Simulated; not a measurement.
**SiO₂ with one O vacancy: a line through a two-coordinate scan**

Aim: follow the energy of SiO₂ with one O vacancy (17 atoms in the cell, cell charge +2) along one coordinate, shift of O12 across the path, along a normal, with the other held at path of O12 from its site (0) to the vacancy (1), 2.596 Å = 0.000.

Method: DFT LDA+D3(BJ), scalar-relativistic, plane waves, PAW.

35 further runs of the same task are left out: 35 set aside as unsound or not needed.

## (1) The structure to begin with

Symmetry: P3_221, No. 154, trigonal system. The conventional cell has a = 4.757 Å, b = 4.757 Å, c = 5.286 Å, α = 90.00°, β = 90.00°, γ = 120.00°. Around Si (site symmetry 2) lie 4 O at 1.61 Å. O (site symmetry 1) has 2 Si at 1.61 Å as nearest neighbours.

Coordinates:

```xyz
9
Lattice="4.7575 0.0000 0.0000 -2.3787 4.1201 0.0000 0.0000 0.0000 5.2864" Properties=species:S:1:pos:R:3 pbc="T T T"
Si    2.1683    0.0000    3.5243
Si   -1.0841    1.8778    1.7621
Si    1.2946    2.2423    0.0000
O     0.4155    1.6710    1.2259
O     3.1026   -0.4756    4.7501
O     3.6181    2.9247    2.9880
O     1.2394    1.1954    4.0605
O    -1.9632    2.4491    0.5363
O     0.7238    4.5957    2.2984
```

It is the result of an earlier relaxation at this level (volume 11.51 Å³/atom; gap on the mesh: 6.03 eV).

## (2) The scan

Atoms count from 1 in the order of the input.

An atom moved over a plane that holds its own site and a neighbouring vacancy.

The axes are (1) path of O12 from its site (0) to the vacancy (1), 2.596 Å: 11 values from −0.125 to 1.125; (2) shift of O12 across the path, along a normal: 9 values from −0.500 Å.

Nothing else is relaxed (all other atoms held at the sites of the perfect crystal). Points are written as (first, second).

## (3) Point (0.000, −0.375 Å)

input.yaml

```yaml
crystal:
  lattice:
    - [-2.3787273191, 4.120076574, 0.0]
    - [0.0, 0.0, 5.2863858066]
    - [7.1361819573, 4.120076574, 0.0]
  atoms:
    - { symbol: Si, position: [0.7721166576, 0.6666666667, 0.2278833424] }
    - { symbol: Si, position: [0.2721166576, 0.6666666667, 0.7278833424] }
    - { symbol: Si, position: [0.9557666849, 0.3333333333, 0.5] }
    - { symbol: Si, position: [0.4557666849, 0.3333333333, 0.0] }
    - { symbol: Si, position: [0.2721166576, 0.0, 0.2721166576] }
    - { symbol: Si, position: [0.7721166576, 0.0, 0.7721166576] }
    - { symbol: O, position: [0.2605084505, 0.2318883812, 0.1450650674] }
    - { symbol: O, position: [0.7605084505, 0.2318883812, 0.6450650674] }
    - { symbol: O, position: [0.0873433758, 0.8985550478, 0.797213241] }
    - { symbol: O, position: [0.6521481737, 0.5652217145, 0.0577216916] }
    - { symbol: O, position: [0.1521481737, 0.5652217145, 0.5577216916] }
    - { symbol: O, position: [0.0694980316, 0.7875332121, 0.1602466629] }
    - { symbol: O, position: [0.5873433758, 0.7681116188, 0.702786759] }
    - { symbol: O, position: [0.1521481737, 0.1014449522, 0.4422783084] }
    - { symbol: O, position: [0.6521481737, 0.1014449522, 0.9422783084] }
    - { symbol: O, position: [0.7605084505, 0.4347782855, 0.3549349326] }
    - { symbol: O, position: [0.2605084505, 0.4347782855, 0.8549349326] }
total_charge: 2
basis:
  ecutwfc: 420
kpoints:
  mp_grid: { grid: [4, 4, 4] }
hamiltonian:
  xc: lda
  pseudopotentials: { kind: paw, paw: { folder: soft_1 } }
  dispersion: d3bj
scf:
  occupations: { method: gaussian, width: 0.05 }
output:
  forces: true
  stress: true
  eigenvalues: true
  write_density: true
  write_potential: true
  elf: true
  volumetric_format: npy
```

Started as:

```bash
$ dft run input.yaml --threads 4 --pin off --max-ram 8192MiB --backend cpu --events-out ev --progress --plain --runs-dir out
```

Log (excerpt; [...] marks lines left out):

```text
Warning: <dir> the record states the generating functional pbe (its physics header spells it `PBE`), which answers neither for hamiltonian.xc's functional nor for the lda family's — results may be inconsistent (PPs are generated against a specific XC)
[...]
Warning: the engine holds no damping parameters fitted to this dispersion correction and functional, so the run takes those fitted to pbe (hamiltonian.dispersion, under Limitations)
Warning: RAYON_NUM_THREADS=4 ignored (pool sized by the plan → 4); use --threads N
[...]
Pseudopotentials: kind: paw
Pseudopotential: Si, paw, valence charge 4, recommended cutoff 420 eV (normal), <dir>
Pseudopotential: O, paw, valence charge 6, recommended cutoff 420 eV (normal), <dir>
Functional definition: SPW92
[...]
Crystal: 17 atoms, lattice volume = 207.238 Å³
Basis set: ecut = 420 eV, 4009 PW (Γ)
Bands: 61, of which v1, the nominal top of the filled ones, is band 44 counted from 1 (43 counted from 0)
Symmetry: 1 space group operations
Space group: P1 (ITA 1), of the structure as read, at distance tolerance 5.9e-5 Å
k-points: 36 of 64 (time reversal used)
[...]
SCF iter   1: F=—  HF=-9805.155041 eV  |F-HF|=—  |Δ(HF+E_count)|=         —  Δρ=1.71e-1  dr2=6.25e1  ethr=3.10e-3  ⟨swp⟩=6.0  Hψ=9953  notcnv=0  defer=124
[...]
SCF iter  11: F=-9786.558874 eV  HF=-9786.558874 eV  |F-HF|=4.37e-9  |Δ(HF+E_count)|=   1.05e-8  Δρ=2.58e-6  dr2=1.10e-8  ethr=1.14e-10  ⟨swp⟩=22.3  Hψ=21897  notcnv=0
[...]
SCF converged after 11 iterations
Free energy (F): -9786.558874 eV
[...]
E sigma→0 (E₀):  -9786.552453 eV
Entropy (-TS):   -0.012842 eV (-0.755 meV/atom)
Fermi energy:    2.873749 eV
[...]
--- Forces (eV/Å), atoms counted from 1 ---
  atom   1  Si    -2.24992654     0.13853705    -1.89025988
  atom   2  Si     0.16110783    -0.09040605    -0.12198554
  atom   3  Si     1.49741719     1.37055951     0.92616558
  atom   4  Si    -1.07700924    -0.86040642    -0.44997839
  atom   5  Si    -0.07360153    -3.24273616     0.22290369
  atom   6  Si    -0.01110040     0.12217450     0.01141820
  atom   7  O      0.61335592     1.02314589    -0.37312933
  atom   8  O     -0.35509018    -0.23784658     0.02107506
[...]
--- Stress (GPa, compression-positive) ---
        1.023349      -0.027955      -1.479994
       -0.027955       1.772586       0.286494
       -1.479993       0.286494       0.894437
  P = ⅓ Tr σ = 1.2301 GPa (12.301 kbar)
--- Band table (eV; the first three rows and the last of 36) ---
[...]
```

Wall time 7.3 s (4 threads of Intel Xeon 6975P-C (Granite Rapids), shared host); peak memory 0.8 GiB.

Density in a lattice plane of the grid's cell (edges 5.29 and 8.24 Å, at 0.261 of the third edge), which holds Si and O.

Ten even steps from ' ' (0.01 e/Å³) to '@' (8.02 e/Å³):
```
            ....                
          ..--++--..            
          ..**@@**..            
            ::==--..            
                                
                                
                                
                ..::..          
                ::--::          
  ....            ..            
..::--..                        
..::::..                        
                                
                                
                                
    ..--==::                    
    --%%@@==..                  
    ..==++::                    
        ..                      
                                
```
Columns run along the first of these edges and rows up along the second, over one cell in 16 and 20 even steps from the bottom left corner. Atoms in the plane (fractional): Si at (0.67, 0.73), Si at (0.00, 0.27), O at (0.23, 0.15), O at (0.43, 0.85).

ELF in the same plane.

Values, 12 rows by 8 columns:
```
0.09 0.02 0.42 0.81 0.79 0.40 0.06 0.25
0.59 0.03 0.60 0.72 0.69 0.61 0.33 0.68
0.50 0.04 0.22 0.64 0.65 0.21 0.27 0.61
0.07 0.01 0.01 0.07 0.45 0.49 0.11 0.18
0.10 0.27 0.05 0.39 0.80 0.81 0.36 0.02
0.76 0.83 0.43 0.19 0.80 0.83 0.33 0.07
0.77 0.79 0.61 0.05 0.26 0.30 0.03 0.22
0.41 0.57 0.13 0.02 0.01 0.02 0.19 0.27
0.29 0.53 0.66 0.48 0.02 0.11 0.47 0.55
0.26 0.81 0.51 0.81 0.06 0.20 0.59 0.54
0.10 0.77 0.80 0.64 0.05 0.04 0.38 0.21
0.01 0.18 0.26 0.20 0.31 0.03 0.01 0.01
```
Columns run along the first of these edges and rows up along the second, over one cell in 8 and 12 even steps from the bottom left corner. Atoms in the plane (fractional): Si at (0.67, 0.73), Si at (0.00, 0.27), O at (0.23, 0.15), O at (0.43, 0.85).

Both are smooth fields of the valence electrons: close to the nuclei they are not physical.

Outside the cores ELF peaks at 0.92 on the Si–Si line, 1.1 Å from Si; 0.88 beside O, off the lines to its neighbours, 0.6 Å from O; 0.87 on the O–Si line, 0.7 Å from O.

## (4) Point (0.000, −0.250 Å)

input.yaml: that of step 3 with these lines changed.

```diff
@@ -17,3 +17,3 @@
     - { symbol: O, position: [0.1521481737, 0.5652217145, 0.5577216916] }
-    - { symbol: O, position: [0.0694980316, 0.7875332121, 0.1602466629] }
+    - { symbol: O, position: [0.0754464797, 0.7810593476, 0.1744266949] }
     - { symbol: O, position: [0.5873433758, 0.7681116188, 0.702786759] }
```

Started as:

```bash
$ dft run input.yaml --threads 4 --pin off --max-ram 8192MiB --backend cpu --events-out ev --progress --plain --runs-dir out
```

Log:

```text
[... 43 lines left out ...]
SCF 1 converged in 14 iterations: F = -9786.848570 eV  dr2 = 3.62e-8
SCF converged after 14 iterations
Free energy (F): -9786.848570 eV
Harris-Foulkes:  -9786.848570 eV  (|F-HF|=2.46e-8)
Internal energy: -9786.835408 eV  (E = F + TS)
E sigma→0 (E₀):  -9786.841989 eV
Entropy (-TS):   -0.013162 eV (-0.774 meV/atom)
Fermi energy:    2.864985 eV
--- Per-component energies (eV) ---
  E_band       = -363.232503
  E_kinetic    = 2112.736710
  E_local      = -5279.718499  (includes V_loc(G=0)·N_el)
  E_nonlocal   = 732.645680
  E_hartree    = 1923.160730
  E_xc         = -1094.133319
  E_vxc        = -1263.443208  (∫ρ·V_xc dr)
  E_paw        = -4587.697977  (= ΣΔE_a)
  E_vpaw       = -511.785730  (= ΣTr[D̂ρ^β])
  E_aug_tail   = 0.009229  (compensation charges beyond the density's cutoff)
  E_ewald      = -3592.743921
  E_disp       = -2.666162  (pairwise vdW)
  E_core_change = 1.572121  (= ΣΔE_core)
  E_smearing   = -0.013162  (= −TS)
  E_closure    = 0.000000  (closes the sum)
  E_deformation_potential = 25.031325  (in the stress; not in F)
  Σ components = -9786.848570   (vs F -9786.848570, Δ=0.00e0)
--- Forces (eV/Å), atoms counted from 1 ---
  atom   1  Si    -1.74604735     0.07892039    -2.16387550
  atom   2  Si     0.12980176    -0.13098195    -0.14599204
  atom   3  Si     1.40724026     1.36093998     0.93075209
  atom   4  Si    -1.11732423    -0.89275771    -0.45462079
  atom   5  Si     0.31587979    -2.78282508     0.51887574
  atom   6  Si    -0.05124064     0.10830585     0.02055191
  atom   7  O      0.63102878     0.95450393    -0.53931688
  atom   8  O     -0.31972083    -0.23135178     0.00616413
  atom   9  O      0.03217848     0.22015964     0.02746366
  atom  10  O      0.71951078     0.48163968     1.09881654
  atom  11  O     -0.44866324    -0.38823441    -0.10679402
  atom  12  O      1.47334673     1.67309479     1.10561728
  atom  13  O     -0.27192504     0.06997262     0.05324599
  atom  14  O     -1.23947726     0.22074745    -1.56288844
  atom  15  O      0.61758566     0.21635310     0.25354729
  atom  16  O     -0.39665030    -1.01055426     1.04709012
  atom  17  O      0.26440191     0.05206810    -0.08862456
  max |Σ_I F_I| component: 7.47e-5 eV/Å
--- Stress (GPa, compression-positive) ---
        1.838681       0.121239      -1.463981
        0.121239       2.164528       0.646818
       -1.463982       0.646818       1.004902
  P = ⅓ Tr σ = 1.6694 GPa (16.694 kbar)
--- Band table (eV; the first three rows and the last of 36) ---
  k-point 0: bands = ["-16.6525", "-15.8087", "-15.7223", "-15.4430", "-15.1634", "-14.7787", "-14.5204", "-14.1940", "-14.1334", "-13.8901", "-13.8256", "-5.6318", "-5.2289", "-4.9259", "-4.6392", "-3.2487", "-3.1307", "-2.6544", "-2.3924", "-2.3757", "-2.1696", "-1.6948", "-1.0280", "-0.8107", "-0.6448", "-0.2940", "-0.1423", "0.0480", "0.2331", "0.5057", "0.5765", "0.5853", "0.8566", "1.1195", "1.3108", "1.4554", "1.6145", "1.7720", "1.8462", "1.9702", "2.0126", "2.2927", "2.5037", "2.6927", "2.8654", "7.5125", "9.1235", "9.7273", "9.9189", "11.3892", "11.9893", "12.1048", "12.4956", "12.6851", "13.0885", "13.2968", "13.6673", "13.7541", "13.9848", "14.2392", "14.4793"]
  k-point 1: bands = ["-16.6200", "-16.0275", "-15.5013", "-15.4406", "-15.1689", "-14.7864", "-14.5193", "-14.2249", "-14.1289", "-13.8912", "-13.8256", "-5.5609", "-5.2128", "-4.9459", "-4.7656", "-3.1432", "-3.0805", "-2.6256", "-2.4920", "-2.3573", "-2.1767", "-1.7797", "-1.0513", "-0.8668", "-0.6095", "-0.2749", "-0.0687", "0.0930", "0.2447", "0.3903", "0.5923", "0.7112", "0.9293", "1.1348", "1.2199", "1.3515", "1.6274", "1.7302", "1.8653", "1.9390", "2.0039", "2.3331", "2.5393", "2.6967", "2.8671", "7.5091", "9.0421", "9.6665", "10.2267", "11.3205", "11.8948", "12.1328", "12.4322", "12.7593", "12.9902", "13.1864", "13.5686", "13.7840", "14.0491", "14.2242", "14.3698"]
  k-point 2: bands = ["-16.5779", "-16.1506", "-15.4457", "-15.3684", "-15.1806", "-14.7957", "-14.5188", "-14.2551", "-14.1264", "-13.8923", "-13.8256", "-5.4660", "-5.1941", "-4.9723", "-4.9049", "-3.1170", "-2.8658", "-2.7076", "-2.5704", "-2.3225", "-2.1937", "-1.8737", "-1.0732", "-0.9036", "-0.5785", "-0.2703", "-0.0135", "0.1277", "0.2000", "0.4704", "0.6266", "0.7641", "0.9852", "1.0868", "1.1344", "1.2721", "1.6196", "1.7026", "1.8735", "1.9513", "1.9725", "2.3571", "2.5888", "2.6900", "2.8684", "7.5055", "8.9733", "9.6531", "10.6490", "11.0081", "11.8503", "12.1586", "12.4763", "12.7396", "12.8080", "13.3155", "13.4380", "13.6897", "14.1052", "14.1807", "14.3998"]
  k-point 35: bands = ["-16.2637", "-16.1027", "-15.5200", "-15.1738", "-15.0357", "-15.0021", "-14.9766", "-14.2322", "-14.1869", "-13.9446", "-13.8945", "-5.8879", "-5.1894", "-4.5779", "-4.0253", "-3.6159", "-3.3297", "-2.6174", "-2.4064", "-2.3389", "-2.1460", "-1.9470", "-1.3254", "-0.7042", "-0.5502", "-0.2610", "-0.1097", "0.1414", "0.3409", "0.5212", "0.7441", "0.8184", "0.9816", "1.0272", "1.2848", "1.3828", "1.4375", "1.5591", "1.9288", "1.9874", "2.2431", "2.3053", "2.5485", "2.6245", "3.1875", "6.9020", "9.2787", "10.1714", "11.7906", "11.9763", "12.1126", "12.4643", "12.5443", "12.9133", "13.0589", "13.1512", "13.2587", "13.3231", "13.4044", "13.5381", "14.0727"]
```

Run time: 7.7 s. Hardware: 4 threads of Intel Xeon 6975P-C (Granite Rapids), shared host; peak memory 0.8 GiB.

Density in a lattice plane of the grid's cell (edges 5.29 and 8.24 Å, at 0.261 of the third edge), which holds Si and O.

Values in e/Å³, 12 rows by 8 columns:
```
0.05 0.04 0.26 2.12 1.83 0.19 0.06 0.08
0.24 0.05 0.29 4.90 4.62 0.54 0.29 0.53
0.21 0.04 0.07 0.44 0.71 0.21 0.34 0.58
0.05 0.02 0.02 0.08 0.38 0.51 0.22 0.14
0.05 0.08 0.05 0.17 1.50 1.71 0.23 0.04
0.45 1.03 0.24 0.15 0.77 0.80 0.11 0.06
0.96 2.16 0.36 0.06 0.08 0.07 0.04 0.12
0.40 0.53 0.14 0.03 0.01 0.02 0.08 0.20
0.14 0.59 0.62 0.14 0.03 0.06 0.28 0.43
0.33 2.33 7.13 0.78 0.06 0.10 0.45 0.42
0.10 0.95 2.91 0.53 0.07 0.05 0.11 0.09
0.02 0.10 0.26 0.28 0.16 0.04 0.02 0.02
```
Columns run along the first of these edges and rows up along the second, over one cell in 8 and 12 even steps from the bottom left corner. Atoms in the plane (fractional): Si at (0.67, 0.73), Si at (0.00, 0.27), O at (0.23, 0.15), O at (0.43, 0.85).

ELF in the same plane.

Ten even steps from '0' (0.01) to '9' (0.84):
```
0000269986200000
1001699898511244
6101798379723677
7300699899514788
5300267775223676
2100001122221343
0000001478741110
0010004799973000
5775104899984001
9998512799983005
9999720367740026
9999620012100026
6886200000001224
3222110000024532
3367775100146763
2799999400257773
2895499500257752
1699898300035520
0379984100001100
0023312331000000
```
Columns run along the first of these edges and rows up along the second, over one cell in 16 and 20 even steps from the bottom left corner. Atoms in the plane (fractional): Si at (0.67, 0.73), Si at (0.00, 0.27), O at (0.23, 0.15), O at (0.43, 0.85).

Both are smooth fields of the valence electrons: close to the nuclei they are not physical.

Outside the cores ELF peaks at 0.92 on the Si–Si line, 1.0 Å from Si; 0.88 beside O, off the lines to its neighbours, 0.6 Å from O; 0.87 on the O–Si line, 0.7 Å from O.

## (5) Point (0.000, 0.000 Å)

input.yaml: that of step 4 with these lines changed.

```diff
@@ -17,3 +17,3 @@
     - { symbol: O, position: [0.1521481737, 0.5652217145, 0.5577216916] }
-    - { symbol: O, position: [0.0754464797, 0.7810593476, 0.1744266949] }
+    - { symbol: O, position: [0.0873433758, 0.7681116188, 0.202786759] }
     - { symbol: O, position: [0.5873433758, 0.7681116188, 0.702786759] }
@@ -38,5 +38 @@
   eigenvalues: true
-  write_density: true
-  write_potential: true
-  elf: true
-  volumetric_format: npy
```

Started as:

```bash
$ dft run input.yaml --threads 4 --pin off --max-ram 8192MiB --backend cpu --events-out ev --progress --plain --runs-dir out
```

Log (excerpt; [...] marks lines left out):

```text
[...]
SCF converged after 15 iterations
Free energy (F): -9787.090827 eV
[...]
E sigma→0 (E₀):  -9787.083744 eV
Entropy (-TS):   -0.014167 eV (-0.833 meV/atom)
Fermi energy:    2.858641 eV
[...]
--- Forces (eV/Å), atoms counted from 1 ---
  atom   1  Si    -1.14276709     0.14041845    -2.48535255
  atom   2  Si     0.05265474    -0.20865314    -0.18932497
  atom   3  Si     1.22409244     1.34596250     0.92645248
  atom   4  Si    -1.21319072    -0.96439409    -0.47079718
  atom   5  Si     0.92961222    -1.67170028     1.49233320
  atom   6  Si    -0.14203173     0.06760896     0.03304199
  atom   7  O      0.68282000     0.81815625    -0.85246046
  atom   8  O     -0.24801269    -0.22186243    -0.02089229
[...]
--- Stress (GPa, compression-positive) ---
        2.887887       0.381466      -1.207273
        0.381466       2.815799       1.609768
       -1.207273       1.609768       1.741740
  P = ⅓ Tr σ = 2.4818 GPa (24.818 kbar)
--- Band table (eV; the first three rows and the last of 36) ---
[...]
```

Wall time 6.4 s (4 threads of Intel Xeon 6975P-C (Granite Rapids), shared host); peak memory 0.78 GiB.

## (6) Point (0.000, 0.125 Å)

input.yaml: that of step 5 with these lines changed.

```diff
@@ -17,3 +17,3 @@
     - { symbol: O, position: [0.1521481737, 0.5652217145, 0.5577216916] }
-    - { symbol: O, position: [0.0873433758, 0.7681116188, 0.202786759] }
+    - { symbol: O, position: [0.0932918239, 0.7616377544, 0.216966791] }
     - { symbol: O, position: [0.5873433758, 0.7681116188, 0.702786759] }
```

Started as:

```bash
$ dft run input.yaml --threads 4 --pin off --max-ram 8192MiB --backend cpu --events-out ev --progress --plain --runs-dir out
```

Log (excerpt; [...] marks lines left out):

```text
[...]
SCF converged after 15 iterations
Free energy (F): -9787.071779 eV
[...]
E sigma→0 (E₀):  -9787.064451 eV
Entropy (-TS):   -0.014655 eV (-0.862 meV/atom)
Fermi energy:    2.861785 eV
[...]
--- Forces (eV/Å), atoms counted from 1 ---
  atom   1  Si    -1.03445055     0.37085944    -2.52458497
  atom   2  Si     0.01386218    -0.24260413    -0.20622381
  atom   3  Si     1.13710964     1.34231779     0.91451417
  atom   4  Si    -1.26930631    -1.00208196    -0.48235945
  atom   5  Si     1.11469420    -1.16855254     2.04261086
  atom   6  Si    -0.18931604     0.04585676     0.03678087
  atom   7  O      0.71537103     0.75166824    -0.99755815
  atom   8  O     -0.21369875    -0.21909141    -0.03135925
[...]
--- Stress (GPa, compression-positive) ---
        3.197691       0.530794      -1.044513
        0.530794       2.810095       2.037861
       -1.044515       2.037861       2.286884
  P = ⅓ Tr σ = 2.7649 GPa (27.649 kbar)
--- Band table (eV; the first three rows and the last of 36) ---
[...]
```

It took 6.2 s on 4 threads of Intel Xeon 6975P-C (Granite Rapids), shared host; peak memory 0.77 GiB.

## (7) The run at (0.000, 0.250 Å)

input.yaml: that of step 6 with these lines changed.

```diff
@@ -17,3 +17,3 @@
     - { symbol: O, position: [0.1521481737, 0.5652217145, 0.5577216916] }
-    - { symbol: O, position: [0.0932918239, 0.7616377544, 0.216966791] }
+    - { symbol: O, position: [0.0992402719, 0.75516389, 0.231146823] }
     - { symbol: O, position: [0.5873433758, 0.7681116188, 0.702786759] }
@@ -38 +38,5 @@
   eigenvalues: true
+  write_density: true
+  write_potential: true
+  elf: true
+  volumetric_format: npy
```

Started as:

```bash
$ dft run input.yaml --threads 4 --pin off --max-ram 8192MiB --backend cpu --events-out ev --progress --plain --runs-dir out
```

Log (excerpt; [...] marks lines left out):

```text
Warning: <dir> the record states the generating functional pbe (its physics header spells it `PBE`), which answers neither for hamiltonian.xc's functional nor for the lda family's — results may be inconsistent (PPs are generated against a specific XC)
[...]
Warning: the engine holds no damping parameters fitted to this dispersion correction and functional, so the run takes those fitted to pbe (hamiltonian.dispersion, under Limitations)
Warning: RAYON_NUM_THREADS=4 ignored (pool sized by the plan → 4); use --threads N
[...]
[... 4 set-up lines as earlier in the session ...]
[...]
Crystal: 17 atoms, lattice volume = 207.238 Å³
Basis set: ecut = 420 eV, 4009 PW (Γ)
Bands: 61, of which v1, the nominal top of the filled ones, is band 44 counted from 1 (43 counted from 0)
[... 2 set-up lines as earlier in the session ...]
k-points: 36 of 64 (time reversal used)
[...]
SCF iter   1: F=—  HF=-9806.063731 eV  |F-HF|=—  |Δ(HF+E_count)|=         —  Δρ=1.73e-1  dr2=6.29e1  ethr=3.10e-3  ⟨swp⟩=6.0  Hψ=9979  notcnv=0  defer=110
[...]
SCF iter  15: F=-9786.975520 eV  HF=-9786.975520 eV  |F-HF|=4.16e-8  |Δ(HF+E_count)|=   4.22e-8  Δρ=2.92e-6  dr2=5.76e-8  ethr=1.14e-10  ⟨swp⟩=22.5  Hψ=22017  notcnv=0
[...]
SCF converged after 15 iterations
Free energy (F): -9786.975520 eV
[...]
E sigma→0 (E₀):  -9786.967976 eV
Entropy (-TS):   -0.015088 eV (-0.888 meV/atom)
Fermi energy:    2.869923 eV
[...]
--- Forces (eV/Å), atoms counted from 1 ---
  atom   1  Si    -0.99862166     0.75132947    -2.50343555
  atom   2  Si    -0.02191293    -0.27088592    -0.21882466
  atom   3  Si     1.05870689     1.34364714     0.89400595
  atom   4  Si    -1.33205175    -1.04067361    -0.49626262
  atom   5  Si     1.22822549    -0.79325764     2.50240808
  atom   6  Si    -0.23627995     0.02500407     0.03861023
  atom   7  O      0.75227920     0.68692592    -1.13357851
  atom   8  O     -0.18208763    -0.21777372    -0.03856863
[...]
--- Stress (GPa, compression-positive) ---
        3.447426       0.695765      -0.896701
        0.695764       2.480845       2.329033
       -0.896703       2.329032       2.843651
  P = ⅓ Tr σ = 2.9240 GPa (29.240 kbar)
--- Band table (eV; the first three rows and the last of 36) ---
[...]
```

Run time: 7.6 s. Hardware: 4 threads of Intel Xeon 6975P-C (Granite Rapids), shared host; peak memory 0.81 GiB.

(Continued in part 2 of 2.)
